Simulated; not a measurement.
**MoCl (sextet): B2PLYP, RPA-PBE over vertical spin and charge gaps, def2-SVP**

Aim: run MoCl (sextet) with these functionals over vertical spin and charge gaps, and hold them against the top wave-function level at the same points.

Method: def2-SVP, all electrons in the functionals, frozen cores in the correlation of double hybrids and RPA; program: unnamed code, Gaussian basis.

The runs, in order: B2PLYP, RPA-PBE, at charge 0, sextet; charge 0, quartet; charge 0, octet; charge 1, quintet; charge 1, septet.

21 further runs of the same task are left out: 8 for a known fault of the program, 5 that didn't finish, 8 set aside as unsound or not needed.

### 1 The system

The geometry is a PBE0/def2-TZVP stationary point (not a proven minimum). No spin-orbit coupling is included. Elements past krypton take def2 core potentials.

2 atoms, charge 0, spin multiplicity 6.

Atoms are counted from 1 here; the program's logs count them from 0.

Bond lengths: Mo1–Cl2 2.281 Å.

No dispersion term is added.

The geometry shown and the zero of energy belong to the point charge 0, sextet. The yardstick, UCCSD(T), and other wave-function levels (R restricted, U unrestricted, valence and pair active spaces) come from earlier runs.

### 2 B2PLYP, charge 0, sextet

File in.yaml:

```yaml
crystal:
  periodic: [false, false, false]
  atoms:
    - {symbol: Mo, position_ang: [0.000000, 0.000000, 0.000000]}
    - {symbol: Cl, position_ang: [0.000000, 0.000000, 2.280600]}
basis:
  gaussian: {orbitals: def2-SVP}
magnetization: {spin_polarized: true, initial_magnetization: 5}
hamiltonian: {xc: {name: B2PLYP}}
correlation: {electrons: outside_noble_gas}
```

On the command line:

```
dft run in.yaml --threads 1 --pin off --events-out ev --progress --plain --max-ram 2393MiB
```

The program printed:

```text
Functional definition: B2PLYP
  name "B2PLYP"
  cite "Grimme, J. Chem. Phys. 124, 034108 (2006) doi:10.1063/1.2148954"
  cite "Becke, Phys. Rev. A 38, 3098 (1988) doi:10.1103/PhysRevA.38.3098"
  cite "Lee, Yang & Parr, Phys. Rev. B 37, 785 (1988) doi:10.1103/PhysRevB.37.785"
  parameter a = 0.53
  parameter c = 0.27
  exchange = (1 - a)*b88_x + a*exact_x
  correlation = (1 - c)*lyp_c + c*(mp2_os + mp2_ss)
485 factors; integrals over basis functions are off by at most 1.0e-3 eV
mean field evaluation 1: about -14360.8138 eV, gradient 1.3e1 eV
mean field evaluation 2: about -14360.9270 eV, gradient 1.3e1 eV
mean field evaluation 4: about -14362.3122 eV, gradient 2.1e0 eV
mean field evaluation 8: about -14362.4079 eV, gradient 1.5e-1 eV
mean field evaluation 16: about -14362.4089 eV, gradient 1.0e-3 eV
mean field evaluation 32: about -14362.4089 eV, gradient 9.7e-7 eV
mean field -14362.40893389 eV, -527.8087931299 hartree, gradient 9.7e-7 eV, S^2 8.763134; 2 other end points of the search recorded, 0 dependent functions left out
9 core orbitals not correlated: weight in the atoms' cores, before any rotation towards them, 0.998 or more for the frozen orbitals, at most 0.001 for the correlated occupied ones
reference -14362.40905176 eV, -527.8087974615 hartree; 9, 4 occupied and 31, 36 virtual orbitals, 485 factors
second order -6.78946299 eV of doubles, -0.00000000 eV of singles
Total energy: -14364.24220676 eV, -527.8761646655 hartree
```

It took 3.7 s on 1 thread of Arm Neoverse V1, shared host.

From the report: ⟨S²⟩ of the determinant 8.763 (pure sextet: 8.75).

### 3 B2PLYP, charge 0, quartet

Edit in.yaml of step 2 so:

```diff
@@ -7,3 +7,3 @@
   gaussian: {orbitals: def2-SVP}
-magnetization: {spin_polarized: true, initial_magnetization: 5}
+magnetization: {spin_polarized: true, initial_magnetization: 3}
 hamiltonian: {xc: {name: B2PLYP}}
```

Launched as before.

The program printed:

```text
Functional definition: B2PLYP
  name "B2PLYP"
  cite "Grimme, J. Chem. Phys. 124, 034108 (2006) doi:10.1063/1.2148954"
  cite "Becke, Phys. Rev. A 38, 3098 (1988) doi:10.1103/PhysRevA.38.3098"
  cite "Lee, Yang & Parr, Phys. Rev. B 37, 785 (1988) doi:10.1103/PhysRevB.37.785"
  parameter a = 0.53
  parameter c = 0.27
  exchange = (1 - a)*b88_x + a*exact_x
  correlation = (1 - c)*lyp_c + c*(mp2_os + mp2_ss)
485 factors; integrals over basis functions are off by at most 1.0e-3 eV
mean field evaluation 1: about -14359.7604 eV, gradient 8.1e0 eV
mean field evaluation 2: about -14359.8591 eV, gradient 8.1e0 eV
mean field evaluation 4: about -14360.5520 eV, gradient 1.8e0 eV
mean field evaluation 8: about -14360.6558 eV, gradient 7.1e-1 eV
mean field evaluation 16: about -14360.7636 eV, gradient 1.6e-1 eV
mean field evaluation 32: about -14360.7686 eV, gradient 4.0e-4 eV
mean field evaluation 64: about -14361.1644 eV, gradient 3.4e-4 eV
mean field evaluation 96: about -14360.8006 eV, gradient 7.3e0 eV
mean field evaluation 128: about -14361.1558 eV, gradient 2.8e-1 eV
mean field evaluation 160: about -14361.1569 eV, gradient 1.5e-1 eV
mean field -14361.16438033 eV, -527.7630566304 hartree, gradient 2.9e-8 eV, S^2 4.739003; 12 other end points of the search recorded, 0 dependent functions left out
9 core orbitals not correlated: weight in the atoms' cores, before any rotation towards them, 0.999 or more for the frozen orbitals, at most 0.001 for the correlated occupied ones
reference -14361.16449715 eV, -527.7630609235 hartree; 8, 5 occupied and 32, 35 virtual orbitals, 485 factors
second order -7.21294402 eV of doubles, -0.00000000 eV of singles
Total energy: -14363.11199204 eV, -527.8346300404 hartree
```

Run time: 29 s. Hardware: 1 thread of Arm Neoverse V1, shared host.

From the report: ⟨S²⟩ of the determinant 4.739 (pure quartet: 3.75). The determinant is far from a pure spin state, so its energy mixes those of several spin states (harmless only where they are near-degenerate, as at dissociation).

From charge 0, sextet: +26.1 kcal/mol.

### 4 B2PLYP, charge 0, octet

Edit in.yaml of step 3 so:

```diff
@@ -7,3 +7,3 @@
   gaussian: {orbitals: def2-SVP}
-magnetization: {spin_polarized: true, initial_magnetization: 3}
+magnetization: {spin_polarized: true, initial_magnetization: 7}
 hamiltonian: {xc: {name: B2PLYP}}
```

The command is unchanged.

The program printed:

```text
Functional definition: B2PLYP
  name "B2PLYP"
  cite "Grimme, J. Chem. Phys. 124, 034108 (2006) doi:10.1063/1.2148954"
  cite "Becke, Phys. Rev. A 38, 3098 (1988) doi:10.1103/PhysRevA.38.3098"
  cite "Lee, Yang & Parr, Phys. Rev. B 37, 785 (1988) doi:10.1103/PhysRevB.37.785"
  parameter a = 0.53
  parameter c = 0.27
  exchange = (1 - a)*b88_x + a*exact_x
  correlation = (1 - c)*lyp_c + c*(mp2_os + mp2_ss)
485 factors; integrals over basis functions are off by at most 1.0e-3 eV
mean field evaluation 1: about -14352.3066 eV, gradient 2.5e1 eV
mean field evaluation 2: about -14352.4778 eV, gradient 2.5e1 eV
mean field evaluation 4: about -14357.3448 eV, gradient 2.4e0 eV
mean field evaluation 8: about -14357.4285 eV, gradient 1.0e-1 eV
mean field evaluation 16: about -14357.4286 eV, gradient 1.2e-4 eV
mean field -14357.42861867 eV, -527.6257699214 hartree, gradient 7.1e-6 eV, S^2 15.754321; 2 other end points of the search recorded, 0 dependent functions left out
9 core orbitals not correlated: weight in the atoms' cores, before any rotation towards them, 0.996 or more for the frozen orbitals, at most 0.003 for the correlated occupied ones
reference -14357.42873426 eV, -527.6257741692 hartree; 10, 3 occupied and 30, 37 virtual orbitals, 485 factors
second order -5.85207277 eV of doubles, -0.00000000 eV of singles
Total energy: -14359.00879391 eV, -527.6838402903 hartree
```

Run time: 4.2 s. Hardware: 1 thread of Arm Neoverse V1, shared host.

From the report: ⟨S²⟩ of the determinant 15.754 (pure octet: 15.75).

From charge 0, sextet: +120.7 kcal/mol.

### 5 B2PLYP, charge 1, quintet

Edit in.yaml of step 4 so:

```diff
@@ -7,3 +7,4 @@
   gaussian: {orbitals: def2-SVP}
-magnetization: {spin_polarized: true, initial_magnetization: 7}
+total_charge: 1
+magnetization: {spin_polarized: true, initial_magnetization: 4}
 hamiltonian: {xc: {name: B2PLYP}}
```

Launched as before.

The program printed:

```text
Functional definition: B2PLYP
  name "B2PLYP"
  cite "Grimme, J. Chem. Phys. 124, 034108 (2006) doi:10.1063/1.2148954"
  cite "Becke, Phys. Rev. A 38, 3098 (1988) doi:10.1103/PhysRevA.38.3098"
  cite "Lee, Yang & Parr, Phys. Rev. B 37, 785 (1988) doi:10.1103/PhysRevB.37.785"
  parameter a = 0.53
  parameter c = 0.27
  exchange = (1 - a)*b88_x + a*exact_x
  correlation = (1 - c)*lyp_c + c*(mp2_os + mp2_ss)
485 factors; integrals over basis functions are off by at most 1.0e-3 eV
mean field evaluation 1: about -14352.0625 eV, gradient 2.1e1 eV
mean field evaluation 2: about -14352.1852 eV, gradient 2.1e1 eV
mean field evaluation 4: about -14354.3196 eV, gradient 4.7e0 eV
mean field evaluation 8: about -14354.4994 eV, gradient 4.6e-1 eV
mean field evaluation 16: about -14354.5072 eV, gradient 5.6e-3 eV
mean field evaluation 32: about -14354.3580 eV, gradient 3.0e0 eV
mean field -14354.50725211 eV, -527.5184116806 hartree, gradient 4.0e-6 eV, S^2 6.019980; 6 other end points of the search recorded, 0 dependent functions left out
9 core orbitals not correlated: weight in the atoms' cores, before any rotation towards them, 0.999 or more for the frozen orbitals, at most 0.001 for the correlated occupied ones
reference -14354.50737954 eV, -527.5184163635 hartree; 8, 4 occupied and 32, 36 virtual orbitals, 485 factors
second order -6.57234164 eV of doubles, -0.00000000 eV of singles
Total energy: -14356.28191178 eV, -527.5836292206 hartree
```

It took 6.5 s on 1 thread of Arm Neoverse V1, shared host.

From the report: ⟨S²⟩ of the determinant 6.020 (pure quintet: 6.00).

From charge 0, sextet: +183.6 kcal/mol.

### 6 B2PLYP, charge 1, septet

Edit in.yaml of step 5 so:

```diff
@@ -8,3 +8,3 @@
 total_charge: 1
-magnetization: {spin_polarized: true, initial_magnetization: 4}
+magnetization: {spin_polarized: true, initial_magnetization: 6}
 hamiltonian: {xc: {name: B2PLYP}}
```

Same command.

The program printed:

```text
Functional definition: B2PLYP
  name "B2PLYP"
  cite "Grimme, J. Chem. Phys. 124, 034108 (2006) doi:10.1063/1.2148954"
  cite "Becke, Phys. Rev. A 38, 3098 (1988) doi:10.1103/PhysRevA.38.3098"
  cite "Lee, Yang & Parr, Phys. Rev. B 37, 785 (1988) doi:10.1103/PhysRevB.37.785"
  parameter a = 0.53
  parameter c = 0.27
  exchange = (1 - a)*b88_x + a*exact_x
  correlation = (1 - c)*lyp_c + c*(mp2_os + mp2_ss)
485 factors; integrals over basis functions are off by at most 1.0e-3 eV
mean field evaluation 1: about -14349.3661 eV, gradient 2.0e1 eV
mean field evaluation 2: about -14349.5014 eV, gradient 2.0e1 eV
mean field evaluation 4: about -14352.0852 eV, gradient 1.5e0 eV
mean field evaluation 8: about -14352.1251 eV, gradient 5.6e-2 eV
mean field evaluation 16: about -14352.1252 eV, gradient 6.9e-4 eV
mean field evaluation 32: about -14352.1252 eV, gradient 7.1e-6 eV
mean field -14352.12522535 eV, -527.4308738119 hartree, gradient 7.1e-6 eV, S^2 12.006079; 2 other end points of the search recorded, 0 dependent functions left out
9 core orbitals not correlated: weight in the atoms' cores, before any rotation towards them, 0.997 or more for the frozen orbitals, at most 0.002 for the correlated occupied ones
reference -14352.12535245 eV, -527.4308784827 hartree; 9, 3 occupied and 31, 37 virtual orbitals, 485 factors
second order -5.42822168 eV of doubles, -0.00000000 eV of singles
Total energy: -14353.59097231 eV, -527.4847390189 hartree
```

Run time: 4.1 s. Hardware: 1 thread of Arm Neoverse V1, shared host.

From the report: ⟨S²⟩ of the determinant 12.006 (pure septet: 12.00).

From charge 0, sextet: +245.6 kcal/mol.

(Continued in part 2 of 2.)
